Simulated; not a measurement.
# TiSi2: one crystal by all-electron and frozen-core methods, part 2 of 2

The same cell of TiSi2 is computed with all-electron LAPW, PAW with frozen cores and all-electron PAW on datasets made for the crystal, to set the results side by side.

DFT PBE; a database cell (COD). «Crystal datasets» are all-electron PAW datasets made for this crystal.

## Step 4: All-electron PAW on datasets made for the crystal

The input, input.yaml:

```yaml
crystal:
  lattice:
    - [0.0, 4.118, 4.2615]
    - [2.3865, 0.0, 4.2615]
    - [2.3865, 4.118, 0.0]
  atoms:
    - { symbol: Ti, position: [0.75, 0.75, 0.75] }
    - { symbol: Ti, position: [0.5, 0.5, 0.5] }
    - { symbol: Si, position: [0.083, 0.417, 0.083] }
    - { symbol: Si, position: [0.417, 0.083, 0.417] }
    - { symbol: Si, position: [0.167, 0.833, 0.167] }
    - { symbol: Si, position: [0.833, 0.167, 0.833] }
kpoints:
  mp_grid: { grid: [8, 8, 8] }
  band_path:
    path:
      - [0.0, 0.0, 0.0]
      - [0.5, 0.0, 0.5]
      - [1.0, 0.5, 0.5]
      - [0.5, 0.5, 0.0]
      - [0.0, 0.0, 0.0]
      - [0.0, 0.4123673781, 0.4123673781]
      - [1.0, 0.5876326219, 0.5876326219]
      - [1.0, 0.5, 0.5]
      - [0.5, 0.0, 0.5]
    npoints: 8
scf:
  occupations: { method: fermi_dirac, width: 0.08 }
hamiltonian:
  xc: pbe
  pseudopotentials: { kind: all_electron, datasets: crystal }
output:
  forces: true
  stress: true
  eigenvalues: true
  efg: { contact_densities: true }
```

Standard output:

```text
hamiltonian.pseudopotentials.datasets: crystal makes datasets for this crystal and solves the spheres of its atoms anew in each pass: cutoff 260.0 eV, the density's 1040.0 eV; for an error of 0.50 meV an atom under PBE, 3.0 meV for the cell; an energy difference from a run of another recipe may be off by several times the error for the cell, under r2SCAN by more, where some 0.1 meV an atom stays at smaller errors; Si in spheres of 1.159 Å, 4 of its electrons in bands, 8 on its site; Ti in spheres of 1.376 Å, 4 of its electrons in bands, 8 on its site; only band paths and densities of states list, in semicore columns, the levels of the semicore shells that are solved separately: 2s of Si, 2p of Si, 3s of Ti, 3p of Ti
Engine: dft
Pseudopotentials: kind: all_electron
Pseudopotential: Ti, paw, valence charge 12, recommended cutoff 260 eV (normal), Koelling and Harmon's equation, gaussian nucleus
Pseudopotential: Si, paw, valence charge 12, recommended cutoff 260 eV (normal), Koelling and Harmon's equation, gaussian nucleus
Functional definition: PBE
  parameter kappa = 0.804
  parameter beta = 0.06672455060314922
  exchange = pbe_x(kappa = kappa, mu = beta*pi^2/3)
  correlation = pbe_c(beta = beta)
Crystal: 6 atoms, lattice volume = 83.761 Å³
Basis set: ecut = 260 eV, 807 PW (Γ), exchange–correlation on 64×54×54 points (8 copies of the dense FFT grid, shifted against one another)
Bands: 18, of which v1, the nominal top of the filled ones, is band 12 counted from 1 (11 counted from 0)
Symmetry: 8 space group operations
Space group: Fddd (ITA 70), of the structure as read, at distance tolerance 4.4e-5 Å
k-points: 95 of 512
Non-local potential: Ti, projectors of the file, l = 0: 1, l = 1: 1, l = 2: 2
Non-local potential: Si, projectors of the file, l = 0: 1, l = 1: 1
PAW form: soft (Blöchl's): semilocal exchange-correlation on the pseudo side does not see the compensation charge
PAW one-centre angular grid: Ti, 590 points (default); XC on its mesh's 1951 points in the sphere
PAW one-centre angular grid: Si, 110 points (default); XC on its mesh's 1943 points in the sphere
Initial density: superposition of atomic densities (neutral atoms: chi_scale 0, normalization atom)
Initial wavefunctions: pseudopotential atomic-orbital guess
Functional: x = pbe(κ = 0.804, μ = 0.2195149727645171), c = pbe(β = 0.06672455060314922)
iter 1 solved again at ethr=4.86e-3 eV; its pass at ethr=1.00e-1 eV (dr2=1.17e0 eV) is discarded
SCF iter   1: F=—  HF=-78039.448616 eV  |F-HF|=—  |Δ(HF+E_count)|=         —  Δρ=3.79e-2  dr2=1.16e0  ethr=4.86e-3  ⟨swp⟩=3.7  Hψ=11686  notcnv=0
preconditioner: auto → Kerker (q_TF=auto, 2.215 Å⁻¹)  [metal: Δε(μ)=0.037 eV  Ē_g=6.546 eV  σ=0.080 eV  W_gap=0.11  n_scr=16 (ndim 8)  ℏωp=19.9 eV  f_vac=0.000  D(μ)=1.87/eV (n_scr^D=12)]
SCF iter   2: F=—  HF=-78039.235138 eV  |F-HF|=—  |Δ(HF+E_count)|=   2.13e-1  Δρ=2.09e-2  dr2=4.41e-1  ethr=4.82e-3  ⟨swp⟩=2.1  Hψ=3427  notcnv=0
iter 3 solved again at ethr=1.71e-4 eV; its pass at ethr=1.84e-3 eV (dr2=4.10e-2 eV) is discarded
SCF iter   3: F=—  HF=-78039.101552 eV  |F-HF|=—  |Δ(HF+E_count)|=   1.34e-1  Δρ=7.04e-3  dr2=3.77e-2  ethr=1.71e-4  ⟨swp⟩=3.7  Hψ=8204  notcnv=0  defer=10
SCF iter   4: F=—  HF=-78039.093394 eV  |F-HF|=—  |Δ(HF+E_count)|=   8.16e-3  Δρ=2.49e-3  dr2=4.77e-3  ethr=1.57e-4  ⟨swp⟩=3.0  Hψ=3670  notcnv=0  defer=4
SCF iter   5: F=—  HF=-78039.092979 eV  |F-HF|=—  |Δ(HF+E_count)|=   4.15e-4  Δρ=1.42e-3  dr2=2.78e-3  ethr=1.99e-5  ⟨swp⟩=3.8  Hψ=3695  notcnv=0  defer=5
SCF iter   6: F=—  HF=-78039.092480 eV  |F-HF|=—  |Δ(HF+E_count)|=   4.99e-4  Δρ=1.38e-4  dr2=1.42e-5  ethr=1.16e-5  ⟨swp⟩=3.3  Hψ=4191  notcnv=0  defer=4
SCF iter   7: F=—  HF=-78039.092501 eV  |F-HF|=—  |Δ(HF+E_count)|=   2.06e-5  Δρ=1.13e-4  dr2=1.99e-5  ethr=5.91e-8  ⟨swp⟩=4.8  Hψ=5305  notcnv=0  defer=1
SCF iter   8: F=—  HF=-78039.092497 eV  |F-HF|=—  |Δ(HF+E_count)|=   3.84e-6  Δρ=2.59e-5  dr2=8.82e-7  ethr=5.91e-8  ⟨swp⟩=4.0  Hψ=3856  notcnv=0
SCF iter   9: F=—  HF=-78039.092497 eV  |F-HF|=—  |Δ(HF+E_count)|=   1.89e-7  Δρ=9.14e-6  dr2=1.33e-7  ethr=3.68e-9  ⟨swp⟩=2.9  Hψ=3128  notcnv=0
SCF iter  10: F=-78039.092497 eV  HF=-78039.092497 eV  |F-HF|=5.82e-10  |Δ(HF+E_count)|=   5.03e-9  Δρ=9.36e-7  dr2=4.73e-10  ethr=5.52e-10  ⟨swp⟩=3.9  Hψ=3665  notcnv=0
SCF 1 converged in 10 iterations: F = -78039.092498 eV  dr2 = 4.73e-10
  Residual-converged pass: ⟨swp⟩=4.4  Hψ=4966  notcnv=0  max |occ|·‖R‖ = 6.6e-6 eV (tolerance 6.7e-6 eV)  dr2=3.80e-10  dr2_onsite=9.28e-10  max |Δocc| = 1.2e-8
NSCF: frozen V_eff on 65 k-points
SCF converged after 10 iterations
Free energy (F): -78039.092498 eV
Harris-Foulkes:  -78039.092498 eV  (|F-HF|=5.82e-10)
Internal energy: -78039.049548 eV  (E = F + TS)
E sigma→0 (E₀):  -78039.071023 eV
Entropy (-TS):   -0.042950 eV (-7.158 meV/atom)
Past the cutoff: the bands carry plane waves up to 1.75 times it, of which those up to 1.5 times it add -0.000178 eV an atom, each by itself; the spheres take 0.000058 eV an atom off the energy for waves past 1.75 times it
By the cutoff:   a pressure is off by up to 0.006 GPa (1.2 times the spheres' own share and the shells' term, over an atom's volume, and 0.004 GPa: a bound that held against runs at twice the plane waves)
Past the cutoffs: a stress includes 0.0025 GPa for waves and charges beyond them, in addition to the slope of what the spheres take
In the spheres:  the bands' charges fall short by 1.9e-7 e at most (sound up to 1e-3), those of shells solved beside the bands by 3.8e-6 e (sound up to 5e-4)
Fermi energy:    14.028603 eV
--- Per-component energies (eV) ---
  The terms above E_closure are by the made datasets' own strengths, without shells solved beside the bands.
--- Forces (eV/Å), atoms counted from 1 ---
  atom   1  Ti     0.00000000     0.00000000     0.00000000
  atom   2  Ti     0.00000000     0.00000000     0.00000000
  atom   3  Si     0.00000000     0.20220394     0.00000000
  atom   4  Si     0.00000000    -0.20220394     0.00000000
  atom   5  Si     0.00000000    -0.20220394     0.00000000
  atom   6  Si     0.00000000     0.20220394     0.00000000
  max |Σ_I F_I| component: 8.33e-17 eV/Å
--- Stress (GPa, compression-positive) ---
        2.949391       0.000000       0.000000
        0.000000       1.935690       0.000000
        0.000000       0.000000       2.059829
  P = ⅓ Tr σ = 2.3150 GPa (23.150 kbar)
  It holds what live shells' own plane waves past their cutoff add
--- PAW observables at the nuclei: V_zz in 10²¹ V/m², potentials from the cell's mean, atoms counted from 1 ---
  atom   1  Ti V_zz =    +1.120110   η = 0.4550   by run symmetry: allowed
            electrostatic potential = -2531.821145 V   contact ρ = 56829.632227 e/Å³
  atom   2  Ti V_zz =    +1.120110   η = 0.4550   by run symmetry: allowed
            electrostatic potential = -2531.821145 V   contact ρ = 56829.632227 e/Å³
  atom   3  Si V_zz =    -3.405487   η = 0.2827   by run symmetry: allowed
            electrostatic potential = -1364.512319 V   contact ρ = 12821.827191 e/Å³
  atom   4  Si V_zz =    -3.405487   η = 0.2827   by run symmetry: allowed
            electrostatic potential = -1364.512319 V   contact ρ = 12821.827191 e/Å³
  atom   5  Si V_zz =    -3.405487   η = 0.2827   by run symmetry: allowed
            electrostatic potential = -1364.512319 V   contact ρ = 12821.827191 e/Å³
  atom   6  Si V_zz =    -3.405487   η = 0.2827   by run symmetry: allowed
            electrostatic potential = -1364.512319 V   contact ρ = 12821.827191 e/Å³
--- Band table (eV; the first three rows and the last of 95) ---
  k-point 0: bands = ["1.4356", "7.1680", "8.3109", "8.6641", "9.2000", "10.1737", "10.2314", "11.3868", "11.7765", "12.0758", "12.3041", "12.5173", "13.0907", "16.0487", "17.2321", "17.3298"]
  k-point 1: bands = ["1.6014", "6.9882", "7.6495", "8.4817", "9.4651", "10.2138", "10.5543", "11.3593", "11.7055", "12.0337", "12.5904", "12.8133", "13.0684", "15.8808", "17.0114", "17.1262"]
  k-point 2: bands = ["2.0837", "6.4832", "6.6583", "8.3183", "9.2802", "10.0689", "10.9952", "11.2380", "12.2242", "12.6036", "12.8052", "13.0059", "13.6663", "15.4345", "16.6795", "16.7579"]
  k-point 94: bands = ["3.3730", "3.3730", "9.0543", "9.0543", "9.1088", "9.1088", "11.0181", "11.0181", "12.4167", "12.4167", "12.9904", "12.9904", "14.8316", "14.8316", "17.2543", "17.2543"]
```

Wall time 44 s (2 threads, shared host).

In short: pressure 2.31 GPa; no gap; largest force 0.202 eV/Å; Vzz Ti1 1.12 (η = 0.45), Si3 -3.41 (η = 0.28) (10²¹ V/m²).

```csv
atom,contact density (e/Å³)
Ti1,56829.63
Si3,12821.83
```

## Step 5: Side by side

```
          method  pressure (GPa)  largest force (eV/Å)  Vzz Ti1 (10²¹ V/m²)  Vzz Si3 (10²¹ V/m²)  SCF cycles, all passes
            LAPW            2.32                 0.202                    –                    –                       8
             PAW            2.32                 0.202                 1.14                -3.41                       6
crystal datasets            2.31                 0.202                 1.12                -3.41                      10
```

## Step 6: Summary of results

This closing draws on all 2 parts.

| quantity | value |
| --- | --- |
| pressure | LAPW 2.32, PAW 2.32, crystal datasets 2.31 GPa |
| gap (LAPW) | none |
| largest force | LAPW 0.202, PAW 0.202, crystal datasets 0.202 eV/Å |
| Bader charges (PAW) | Ti1 +1.14, Si3 -0.57 e |

**Reading.** The pressure of 2.3 GPa pushes the cell to expand, with the atoms held in place. Bands cross the Fermi level: the crystal is a metal at this level. Within 0.3 eV of the Fermi level the largest projected share is Ti 3d (72 %). The projection holds only the free atom's occupied shells (Ti 4s, Ti 3d, Si 3s, Si 3p in this range). The field gradient at Si3, the largest by crystal datasets, is -3.41 by PAW and -3.41 by crystal datasets (10²¹ V/m²), within 5 %. In pressure, PAW differs from LAPW by less than 0.01 GPa. The forces differ by at most 1 meV/Å in a component, on a largest force of 0.202 eV/Å.
